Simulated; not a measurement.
# GaP: Re on a Ga site, part 2 of 3

What does Re on a Ga site do to the electrons of GaP? The defect is relaxed in a supercell and its densities are compared with the perfect crystal's.

DFT PBE, scalar-relativistic, plane waves, PAW. The steps go on from the part before.

**4. The neutral defect**

input.yaml

```yaml
crystal:
  lattice:
    - [0.0, 8.17575, 8.17575]
    - [8.17575, 0.0, 8.17575]
    - [8.17575, 8.17575, 0.0]
  atoms:
    - { symbol: Re, position: [-6.34654e-05, -3.64695e-05, 0.0003981651], spin: 0.2 }
    - { symbol: Ga, position: [-0.0006932933, -0.0008455696, 0.3341423301] }
    - { symbol: Ga, position: [-0.0007152724, -0.0008477249, 0.6679364351] }
    - { symbol: Ga, position: [-0.0007053963, 0.3336162848, -0.0003196066] }
    - { symbol: Ga, position: [-0.0003719546, 0.3332872317, 0.3338042581] }
    - { symbol: Ga, position: [-0.0006791137, 0.3334548891, 0.6678821571] }
    - { symbol: Ga, position: [-0.0006936528, 0.6673985218, -0.0003058732] }
    - { symbol: Ga, position: [-0.000680715, 0.667446959, 0.3339186283] }
    - { symbol: Ga, position: [-0.0001091537, 0.6664723455, 0.6670231775] }
    - { symbol: Ga, position: [0.3337058773, -0.0008242666, -0.0002862973] }
    - { symbol: Ga, position: [0.3333869501, -0.0004863458, 0.3338138143] }
    - { symbol: Ga, position: [0.3335619083, -0.0008322782, 0.6679509576] }
    - { symbol: Ga, position: [0.3333926647, 0.3332784064, 4.79841e-05] }
    - { symbol: Ga, position: [0.333349895, 0.3332625412, 0.333768555] }
    - { symbol: Ga, position: [0.3332251237, 0.3331104643, 0.6670355816] }
    - { symbol: Ga, position: [0.3335144403, 0.6674282907, -0.0002792283] }
    - { symbol: Ga, position: [0.3332379362, 0.6665033015, 0.3336282897] }
    - { symbol: Ga, position: [0.3332650396, 0.6664789131, 0.6670174114] }
    - { symbol: Ga, position: [0.6675284132, -0.0008566392, -0.000321737] }
    - { symbol: Ga, position: [0.6674753026, -0.0008311286, 0.3340196434] }
    - { symbol: Ga, position: [0.6665857396, -0.0002091503, 0.6669947172] }
    - { symbol: Ga, position: [0.6674984868, 0.3334623564, -0.0002963263] }
    - { symbol: Ga, position: [0.6666415868, 0.333101153, 0.3336142632] }
    - { symbol: Ga, position: [0.6666150366, 0.3331340616, 0.6670228849] }
    - { symbol: Ga, position: [0.6665993797, 0.6664876856, 0.0002742438] }
    - { symbol: Ga, position: [0.666623118, 0.666488955, 0.3336509686] }
    - { symbol: Ga, position: [0.6666014816, 0.6664666466, 0.6670073818] }
    - { symbol: P, position: [0.0803943595, 0.0802757791, 0.0808473695], spin: 0.2 }
    - { symbol: P, position: [0.0826100083, 0.0825104625, 0.4177165695] }
    - { symbol: P, position: [0.0802704316, 0.080172551, 0.7592272414], spin: 0.2 }
    - { symbol: P, position: [0.082612507, 0.4171841129, 0.0830244115] }
    - { symbol: P, position: [0.0825756111, 0.4172401438, 0.4176722076] }
    - { symbol: P, position: [0.0835831304, 0.4165458384, 0.7501218854] }
    - { symbol: P, position: [0.0802342575, 0.758812322, 0.0806500263], spin: 0.2 }
    - { symbol: P, position: [0.0836011308, 0.7496022726, 0.4170687633] }
    - { symbol: P, position: [0.0836259695, 0.7495934065, 0.7501344014] }
    - { symbol: P, position: [0.4173035206, 0.0825005593, 0.0830324613] }
    - { symbol: P, position: [0.41725825, 0.0824851386, 0.4177379242] }
    - { symbol: P, position: [0.416644421, 0.0834635995, 0.7501558605] }
    - { symbol: P, position: [0.4172816844, 0.4172167182, 0.0829903254] }
    - { symbol: P, position: [0.41663734, 0.4165028886, 0.4170235155] }
    - { symbol: P, position: [0.4166284677, 0.4164934081, 0.7502588505] }
    - { symbol: P, position: [0.4166367131, 0.7496220305, 0.0839904711] }
    - { symbol: P, position: [0.4166359243, 0.749718675, 0.4170218092] }
    - { symbol: P, position: [0.416652047, 0.7495948307, 0.750142234] }
    - { symbol: P, position: [0.75875574, 0.0801577645, 0.0807504952], spin: 0.2 }
    - { symbol: P, position: [0.7497366128, 0.0834565111, 0.4170546261] }
    - { symbol: P, position: [0.7497221235, 0.0834904155, 0.7501264398] }
    - { symbol: P, position: [0.7497289809, 0.4165513576, 0.0839681777] }
    - { symbol: P, position: [0.7498406148, 0.4165013258, 0.4170279586] }
    - { symbol: P, position: [0.7497338155, 0.416532406, 0.7501283502] }
    - { symbol: P, position: [0.7497385996, 0.7495907891, 0.0840106913] }
    - { symbol: P, position: [0.7497300787, 0.749600112, 0.417056895] }
    - { symbol: P, position: [0.7499175367, 0.749820159, 0.7503058966] }
magnetization:
  spin_polarized: true
basis:
  ecutwfc: 420
  fft_grid_basis: typed
kpoints:
  mp_grid: { grid: [1, 1, 1] }
hamiltonian:
  xc: pbe
  pseudopotentials: { kind: paw }
scf:
  occupations: { method: gaussian, width: 0.05 }
output:
  forces: true
  stress: false
  eigenvalues: true
  bader: true
  write_density: true
  volumetric_format: npy
  populations: true
```

On the command line:

```console
dft run input.yaml --threads 8 --pin off --max-ram 16384MiB --backend cpu --events-out ev --progress --plain --runs-dir out
```

The log of the run:

```text
Warning: RAYON_NUM_THREADS=8 ignored (pool sized by the plan → 8); use --threads N
[... 10 set-up lines as earlier in the session ...]
Crystal: 54 atoms, lattice volume = 1092.981 Å³
Basis set: ecut = 420 eV, 21331 PW (Γ), exchange–correlation on 160×160×160 points (8 copies of the dense FFT grid, shifted against one another)
Bands: 299, of which v1, the nominal top of the filled ones, is band 244 counted from 1 (243 counted from 0)
[... 2 set-up lines as earlier in the session ...]
Magnetic group: BNS 1.1 (UNI 1), of the structure as read, at distance tolerance 1.0e-4 Å
k-points: 1
[... 8 set-up lines as earlier in the session ...]
Starting moments: Σ|m| = 1 μB on 5 of 54 sites
[... 2 set-up lines as earlier in the session ...]
SCF iter   1: F=—  HF=-129638.496665 eV  |F-HF|=—  |Δ(HF+E_count)|=         —  Δρ=2.48e-2 (↑2.45e-2 ↓2.48e-2)  dr2=3.19e1  dr2_m=2.71e-2  M=0.000 μB ∫|m|=0.109 μB  β_m=0.30  ethr=3.10e-3  ⟨swp⟩=8.0  Hψ=2443  notcnv=0
Mixer restart at iter 1: flushing history
preconditioner: auto → Resta (q_TF=auto, 2.385 Å⁻¹)  ε∞=4.6  [insulator: Δε(μ)=1.359 eV  Ē_g=12.938 eV  σ=0.050 eV  W_gap=1.00  n_scr=258 (ndim 8)  ℏωp=24.6 eV  f_vac=0.000  D(μ)=0.00/eV (n_scr^D=0)  ε∞_Penn≈4.6]
spin=Collinear: Resta preconditioning applied to the charge; magnetization (m = ρ↑ − ρ↓) channel mixes plain (no charge-response kernel on spin).
SCF iter   2: F=—  HF=-129637.485231 eV  |F-HF|=—  |Δ(HF+E_count)|=    1.01e0  Δρ=1.81e-2 (↑1.79e-2 ↓1.81e-2)  dr2=1.51e1  dr2_m=1.38e-2  M=0.000 μB ∫|m|=0.089 μB  β_m=0.59  ethr=3.10e-3  ⟨swp⟩=3.0  Hψ=898  notcnv=0  defer=102
[... 7 lines left out ...]
SCF iter  10: F=—  HF=-129639.527013 eV  |F-HF|=—  |Δ(HF+E_count)|=   1.83e-6  Δρ=2.75e-6 (↑2.75e-6 ↓2.71e-6)  dr2=3.32e-7  dr2_m=6.40e-11  M=0.000 μB ∫|m|=0.000 μB  β_m=0.87  ethr=6.09e-10  ⟨swp⟩=2.0  Hψ=1086  notcnv=0  defer=88
SCF iter  11: F=—  HF=-129639.527014 eV  |F-HF|=—  |Δ(HF+E_count)|=   9.01e-7  Δρ=7.39e-7 (↑7.39e-7 ↓7.32e-7)  dr2=4.19e-8  dr2_m=4.64e-12  M=0.000 μB ∫|m|=0.000 μB  β_m=0.94  ethr=6.80e-11  ⟨swp⟩=4.0  Hψ=1306  notcnv=0  defer=88
SCF iter  12: F=-129639.527014 eV  HF=-129639.527014 eV  |F-HF|=1.95e-9  |Δ(HF+E_count)|=   7.44e-8  Δρ=2.68e-7 (↑2.67e-7 ↓2.68e-7)  dr2=5.80e-9  dr2_m=2.60e-14  M=0.000 μB ∫|m|=0.000 μB  ethr=8.59e-12  ⟨swp⟩=11.0  Hψ=2609  notcnv=0
SCF 1 converged in 12 iterations: F = -129639.527014 eV  dr2 = 5.80e-9
iteration 12: the least curvature of the free energy that was read at this close is 0.776 (0.776 in the run's own bands): not negative
WARN: the starting moments were not kept: the SCF closed with an absolute magnetisation of 6.4e-7 μB, where they sum to 1 μB in size (5 sites). That is at most 0.1 of that sum. Measured as dr2_m measures the in/out step, that magnetisation stands 3.0e-15 eV from none, at or under the dr2_threshold of 1.0e-7 eV: it is no larger than a step whose dr2_m would equal this threshold. The system may hold no moment; this SCF shows only that its start led to no more than that. To try another start: raise the starting moments (crystal.atoms[].spin, magnetization.per_species, magnetization.initial_magnetization, or on a non-collinear deck that types none of these the spinor_matrix: blocks that start its atoms; where the total moment is fixed, keep their sum and leave initial_magnetization as it is; typed ones take the place of any that the run laid by itself, positive ones on a crystal's lanthanoids without a Hubbard term where scf.initial_density.shell_occupations: [] is typed) or, if the notice of its spin-set hold's release reads "site moments contracting" or "site moments show no strong build", lengthen the hold (scf.mixing.spin_hold: { on: { confirm: 4 } }). Each may lead to a state that holds a moment. A second SCF, from the converged charge density, with the starting moments and any scf.initial_density.shell_occupations laid on it anew, would have followed, and was not run: the deck does not ask for one (magnetization.retry_lost_moments is false, the default). To let it run, set magnetization.retry_lost_moments: true and run the deck again, where that key's refused combinations let it; where memory then withholds it, that run's warning says so.
SCF converged after 12 iterations
Magnetization: 0.0000 μB (244.0000 up, 244.0000 down)
Absolute magnetization: 0.0000 μB (∫|ρ↑−ρ↓|, with the PAW one-centre terms)
Spin contamination: 0.0000 ħ² per cell (⟨S²⟩ above its minimum at these occupations)
Per-site moments (μB) at R_I (Å): [(3.5936957654169517e-9, 0.939097251070092), (4.413550424811864e-9, 0.9718238500009015), (3.883033634962106e-9, 0.9718518086425371), (3.23642922995809e-9, 0.9718484023366307), (1.1113040601956708e-9, 0.9727282633499964), (4.065788459093709e-9, 0.9719599767757868), (3.17078703465205e-9, 0.9718548453588932), (4.095408421764063e-9, 0.9719620689661337), (1.3285603986316898e-9, 0.9732710841361938), (3.5187634720422414e-9, 0.9718294797070228), (9.01776185172574e-10, 0.9727576440616813), (3.905643352398724e-9, 0.9719057253788423), (7.285051786448993e-10, 0.9727348792920204), (1.946862060103002e-9, 0.9727099872451741), (1.394645861407573e-9, 0.9721622644461011), (4.1140329071436445e-9, 0.971927745965495), (1.5569628031732065e-9, 0.9721420851740844), (1.732921610275596e-9, 0.9721066326033688), (3.3137968520206336e-9, 0.9718245178786776), (4.538008503657434e-9, 0.9718888066533399), (-3.712991217035252e-10, 0.9733237805620186), (3.6348095383799666e-9, 0.9719144450390615), (1.2659104104354973e-9, 0.9721725919908302), (1.2111298743235653e-9, 0.9720865848236719), (6.392666066653681e-10, 0.9733093148458909), (1.8261472753172284e-9, 0.9720922766061889), (6.763157705532162e-10, 0.9733011046107034), (-1.1107246709271125e-8, 0.9393619717148143), (-5.670091478499561e-9, 0.974412345795469), (-1.1101897026499926e-8, 0.9391741492570279), (-5.0271309177316815e-9, 0.9743912097871277), (-5.288831699560791e-9, 0.974362464805912), (-2.4099262725624305e-9, 0.9718484023366307), (-1.1278920065997936e-8, 0.939097251070092), (-4.9206432245943695e-9, 0.9718238500009015), (-1.229646722111479e-9, 0.9718518086425371), (-6.856176382438226e-9, 0.9744318683673026), (-8.809515156932094e-9, 0.9743863762446896), (-5.266437706600475e-10, 0.9718458640543991), (-4.615544854567608e-9, 0.9743810822657355), (-3.843002102868646e-9, 0.9727099872451741), (-5.53216474491081e-9, 0.9727348792920204), (-1.572187157714643e-9, 0.9718294797070228), (-3.164656120150105e-9, 0.9727576440616813), (-2.8080824220173704e-9, 0.9719057253788423), (-1.029127411459639e-8, 0.9392126299346784), (-4.710488458911168e-9, 0.9718935991602331), (-1.3729812524677554e-9, 0.9718245178786776), (-3.6378040381939456e-9, 0.9718760594499076), (-2.3942702239999423e-9, 0.9727282633499964), (-1.4436382368107992e-9, 0.9719144450390615), (-1.4739289470010966e-9, 0.9718270476937224), (-2.1540364936256824e-9, 0.9718888066533399), (-5.238289073305425e-9, 0.9734317038608352)]
Free energy (F): -129639.527014 eV
Harris-Foulkes:  -129639.527014 eV  (|F-HF|=1.95e-9)
Internal energy: -129639.527014 eV  (E = F + TS)
E sigma→0 (E₀):  -129639.527014 eV
Fermi energy:    8.096384 eV
--- Per-component energies (eV) ---
  E_band       = -1721.849513
  E_kinetic    = 5487.656392
  E_local      = -58800.974870  (includes V_loc(G=0)·N_el)
  E_nonlocal   = 12026.430660
  E_hartree    = 27051.862572
  E_xc         = -3866.950797
  E_vxc        = -3461.769652  (∫ρ·V_xc dr)
  E_paw        = -75765.098536  (= ΣΔE_a)
  E_vpaw       = -11076.918187  (= ΣTr[D̂ρ^β])
  E_aug_tail   = -0.002778  (compensation charges beyond the density's cutoff)
  E_ewald      = -35772.449656
  E_smearing   = -0.000000  (= −TS)
  E_closure    = -0.000000  (closes the sum)
  Σ components = -129639.527014   (vs F -129639.527014, Δ=0.00e0)
--- Forces (eV/Å), atoms counted from 1 ---
  atom   1  Re    -0.00467090    -0.00210229    -0.00621746
  atom   2  Ga     0.00166394     0.00050990     0.00027261
  atom   3  Ga    -0.00184655    -0.00202952    -0.00084029
  atom   4  Ga     0.00015655     0.00192640    -0.00104377
  atom   5  Ga     0.00121953    -0.00235577    -0.00165483
  atom   6  Ga     0.00429540    -0.00176776     0.00151702
  atom   7  Ga    -0.00109700    -0.00171690    -0.00211843
  atom   8  Ga     0.00503327     0.00209006    -0.00313374
  atom   9  Ga     0.00106820    -0.00194682     0.00026996
  atom  10  Ga     0.00138960     0.00126417     0.00085493
  atom  11  Ga    -0.00229810     0.00143040    -0.00182626
  atom  12  Ga    -0.00197033     0.00280109     0.00195410
  atom  13  Ga    -0.00167925    -0.00178774     0.00126906
  atom  14  Ga     0.00189557     0.00185245     0.00235215
  atom  15  Ga    -0.00012089     0.00024388     0.00128514
  atom  16  Ga    -0.00223755     0.00239001     0.00410514
  atom  17  Ga     0.00045707     0.00109153     0.00060967
  atom  18  Ga    -0.00011427    -0.00061846     0.00028735
  atom  19  Ga     0.00080176    -0.00114410    -0.00193634
  atom  20  Ga     0.00230154     0.00333382    -0.00195899
  atom  21  Ga    -0.00094130     0.00167787    -0.00068397
  atom  22  Ga     0.00168139    -0.00095588     0.00224675
  atom  23  Ga     0.00123571     0.00029560     0.00043350
  atom  24  Ga    -0.00077032    -0.00039351    -0.00024619
  atom  25  Ga     0.00069063    -0.00078897     0.00089697
  atom  26  Ga    -0.00025163    -0.00053930    -0.00013822
  atom  27  Ga     0.00136260     0.00060822     0.00177504
  atom  28  P     -0.00244530    -0.00624944    -0.00013437
  atom  29  P     -0.00046172     0.00007312    -0.00043383
  atom  30  P      0.00290209     0.00089234     0.00508101
  atom  31  P     -0.00013558     0.00036513     0.00027192
  atom  32  P     -0.00499415     0.00016357    -0.00112894
  atom  33  P     -0.00242649     0.00310487    -0.00343527
  atom  34  P     -0.00055257     0.00522687     0.00061369
  atom  35  P     -0.00123649    -0.00291239     0.00192134
  atom  36  P      0.00230390    -0.00003086     0.00024329
  atom  37  P     -0.00047463    -0.00036935    -0.00058052
  atom  38  P     -0.00110114    -0.00344670    -0.00013504
  atom  39  P      0.00249911    -0.00248981    -0.00258760
  atom  40  P     -0.00082268    -0.00030682    -0.00477151
  atom  41  P      0.00018209     0.00046854    -0.00058626
  atom  42  P      0.00006077    -0.00010101    -0.00153988
  atom  43  P      0.00149830    -0.00193223    -0.00087110
  atom  44  P      0.00098468    -0.00135447     0.00008114
  atom  45  P      0.00361507    -0.00179968    -0.00127223
  atom  46  P      0.00300972    -0.00084573     0.00530307
  atom  47  P     -0.00240408    -0.00169226     0.00258654
  atom  48  P      0.00031509     0.00249745     0.00081825
  atom  49  P     -0.00296253     0.00293144    -0.00186938
  atom  50  P     -0.00151514     0.00047709    -0.00007257
  atom  51  P     -0.00217110     0.00409224    -0.00169834
  atom  52  P     -0.00029512    -0.00022562     0.00199945
  atom  53  P     -0.00118715    -0.00110610     0.00358274
  atom  54  P      0.00056009     0.00120089     0.00028331
  max |Σ_I F_I| component: 5.65e-7 eV/Å
--- Band table (eV) ---
[... 2 lines left out ...]
--- Löwdin populations: 54 sites ---
  site symbol       q [e]    m [muB]
     0     Re     14.8440     0.0000
     1     Ga     12.9545     0.0000
     2     Ga     12.9545     0.0000
     3     Ga     12.9545     0.0000
     4     Ga     12.9023     0.0000
     5     Ga     12.9547     0.0000
     6     Ga     12.9545     0.0000
     7     Ga     12.9547     0.0000
     8     Ga     12.8966     0.0000
     9     Ga     12.9545     0.0000
    10     Ga     12.9023     0.0000
    11     Ga     12.9546     0.0000
    12     Ga     12.9023     0.0000
    13     Ga     12.9023     0.0000
    14     Ga     12.9030     0.0000
    15     Ga     12.9547     0.0000
    16     Ga     12.9030     0.0000
    17     Ga     12.9030     0.0000
    18     Ga     12.9544     0.0000
    19     Ga     12.9546     0.0000
    20     Ga     12.8966     0.0000
    21     Ga     12.9547     0.0000
    22     Ga     12.9030     0.0000
    23     Ga     12.9030     0.0000
    24     Ga     12.8966     0.0000
    25     Ga     12.9030     0.0000
    26     Ga     12.8965     0.0000
    27      P      4.9366    -0.0000
    28      P      5.0182    -0.0000
    29      P      4.9360    -0.0000
    30      P      5.0182    -0.0000
    31      P      5.0182    -0.0000
    32      P      5.0443    -0.0000
    33      P      4.9358    -0.0000
    34      P      5.0444    -0.0000
    35      P      5.0444    -0.0000
    36      P      5.0182    -0.0000
    37      P      5.0182    -0.0000
    38      P      5.0443     0.0000
    39      P      5.0182    -0.0000
    40      P      5.0471    -0.0000
    41      P      5.0471    -0.0000
    42      P      5.0444    -0.0000
    43      P      5.0471    -0.0000
    44      P      5.0444    -0.0000
    45      P      4.9361    -0.0000
    46      P      5.0443    -0.0000
    47      P      5.0444    -0.0000
    48      P      5.0443    -0.0000
    49      P      5.0471    -0.0000
    50      P      5.0444    -0.0000
    51      P      5.0444    -0.0000
    52      P      5.0444    -0.0000
    53      P      5.0482    -0.0000
  spilling = 0.003002 (of n_electrons = 488.000000)
--- Bader charges: 54 sites ---
  site symbol  charge [e]  shift [e]    m [muB]
     0     Re      0.4544     0.0008     0.0000
     1     Ga      0.8665     0.0016     0.0000
     2     Ga      0.8664     0.0016     0.0000
     3     Ga      0.8664     0.0016     0.0000
     4     Ga      0.9146     0.0020     0.0000
     5     Ga      0.8663     0.0016     0.0000
     6     Ga      0.8663     0.0016     0.0000
     7     Ga      0.8663     0.0016     0.0000
     8     Ga      0.9200     0.0021     0.0000
     9     Ga      0.8664     0.0016     0.0000
    10     Ga      0.9146     0.0020     0.0000
    11     Ga      0.8663     0.0016     0.0000
    12     Ga      0.9146     0.0020     0.0000
    13     Ga      0.9146     0.0020     0.0000
    14     Ga      0.9188     0.0022     0.0000
    15     Ga      0.8663     0.0016     0.0000
    16     Ga      0.9188     0.0022     0.0000
    17     Ga      0.9188     0.0021     0.0000
    18     Ga      0.8664     0.0016     0.0000
    19     Ga      0.8664     0.0016     0.0000
    20     Ga      0.9200     0.0021     0.0000
    21     Ga      0.8663     0.0016     0.0000
    22     Ga      0.9188     0.0022     0.0000
    23     Ga      0.9188     0.0022     0.0000
    24     Ga      0.9199     0.0021     0.0000
    25     Ga      0.9188     0.0022     0.0000
    26     Ga      0.9201     0.0021     0.0000
    27      P     -0.7188     0.0004     0.0000
    28      P     -0.8813     0.0018     0.0000
    29      P     -0.7181     0.0004     0.0000
    30      P     -0.8813     0.0018     0.0000
    31      P     -0.8813     0.0018     0.0000
    32      P     -0.9134     0.0021     0.0000
    33      P     -0.7179     0.0004     0.0000
    34      P     -0.9134     0.0021     0.0000
    35      P     -0.9134     0.0021     0.0000
    36      P     -0.8813     0.0018     0.0000
    37      P     -0.8813     0.0018     0.0000
    38      P     -0.9133     0.0021     0.0000
    39      P     -0.8813     0.0018     0.0000
    40      P     -0.9163     0.0021     0.0000
    41      P     -0.9163     0.0021     0.0000
    42      P     -0.9134     0.0021     0.0000
    43      P     -0.9163     0.0021     0.0000
    44      P     -0.9134     0.0021     0.0000
    45      P     -0.7182     0.0004     0.0000
    46      P     -0.9134     0.0021     0.0000
    47      P     -0.9133     0.0021     0.0000
    48      P     -0.9133     0.0021     0.0000
    49      P     -0.9163     0.0021     0.0000
    50      P     -0.9134     0.0021     0.0000
    51      P     -0.9134     0.0021     0.0000
    52      P     -0.9135     0.0021     0.0000
    53      P     -0.9152     0.0021     0.0000
  estimated error of the sums over rays = 5.1e-4 e
```

Wall time 3.2 min (8 threads of Arm Neoverse N1, shared host); peak memory 2.2 GiB.

Density of the defect cell less that of the perfect one in a lattice plane of the grid's cell (edges 11.56 and 11.56 Å, at 0.999 of the third edge), which holds Re and Ga.

Values in e/Å³, 12 rows by 12 columns:
```
  0.49   0.49   0.01   0.00   0.01   0.00   0.00   0.00   0.01   0.01   0.00   0.03
  0.05   0.10   0.05   0.00   0.00   0.00   0.00   0.00   0.00   0.00   0.00   0.00
  0.01  -0.01  -0.01   0.01   0.02   0.00   0.00   0.00   0.00   0.00   0.00   0.02
 -0.08  -0.01  -0.03  -0.01  -0.12   0.01   0.00   0.00   0.00   0.00   0.00   0.01
 -0.01  -0.01   0.00   0.00  -0.01  -0.01   0.00   0.00   0.00   0.00   0.00   0.00
  0.01   0.01   0.00   0.00   0.00   0.01   0.01   0.00   0.00   0.00   0.00   0.00
  0.00   0.01   0.01   0.00   0.00   0.01   0.01   0.00   0.01   0.00   0.00   0.01
 -0.05  -0.01   0.00   0.00   0.00   0.00   0.00  -0.01  -0.10   0.02   0.00   0.01
  0.00  -0.01   0.00   0.00  -0.01   0.00   0.00   0.00  -0.01   0.00   0.00   0.00
  0.05  -0.01  -0.03   0.00   0.00   0.01   0.00   0.00  -0.03  -0.01   0.05   0.01
  0.55   0.11  -0.01  -0.01  -0.01   0.01   0.01   0.00  -0.01  -0.01   0.10   0.51
-41.83   0.53   0.05   0.00  -0.02  -0.01   0.01  -0.01  -0.04   0.01   0.05   0.50
```
Columns run along the first of these edges and rows up along the second, over one cell in 12 and 12 even steps from the bottom left corner. Atoms in the plane (fractional): Re at (1.00, 0.00), Ga at (1.00, 0.33), Ga at (1.00, 0.67), Ga at (0.33, 1.00), Ga at (0.33, 0.33), Ga at (0.33, 0.67), Ga at (0.67, 1.00), Ga at (0.67, 0.33), Ga at (0.67, 0.67).

(Part 2 of 3 ends here.)
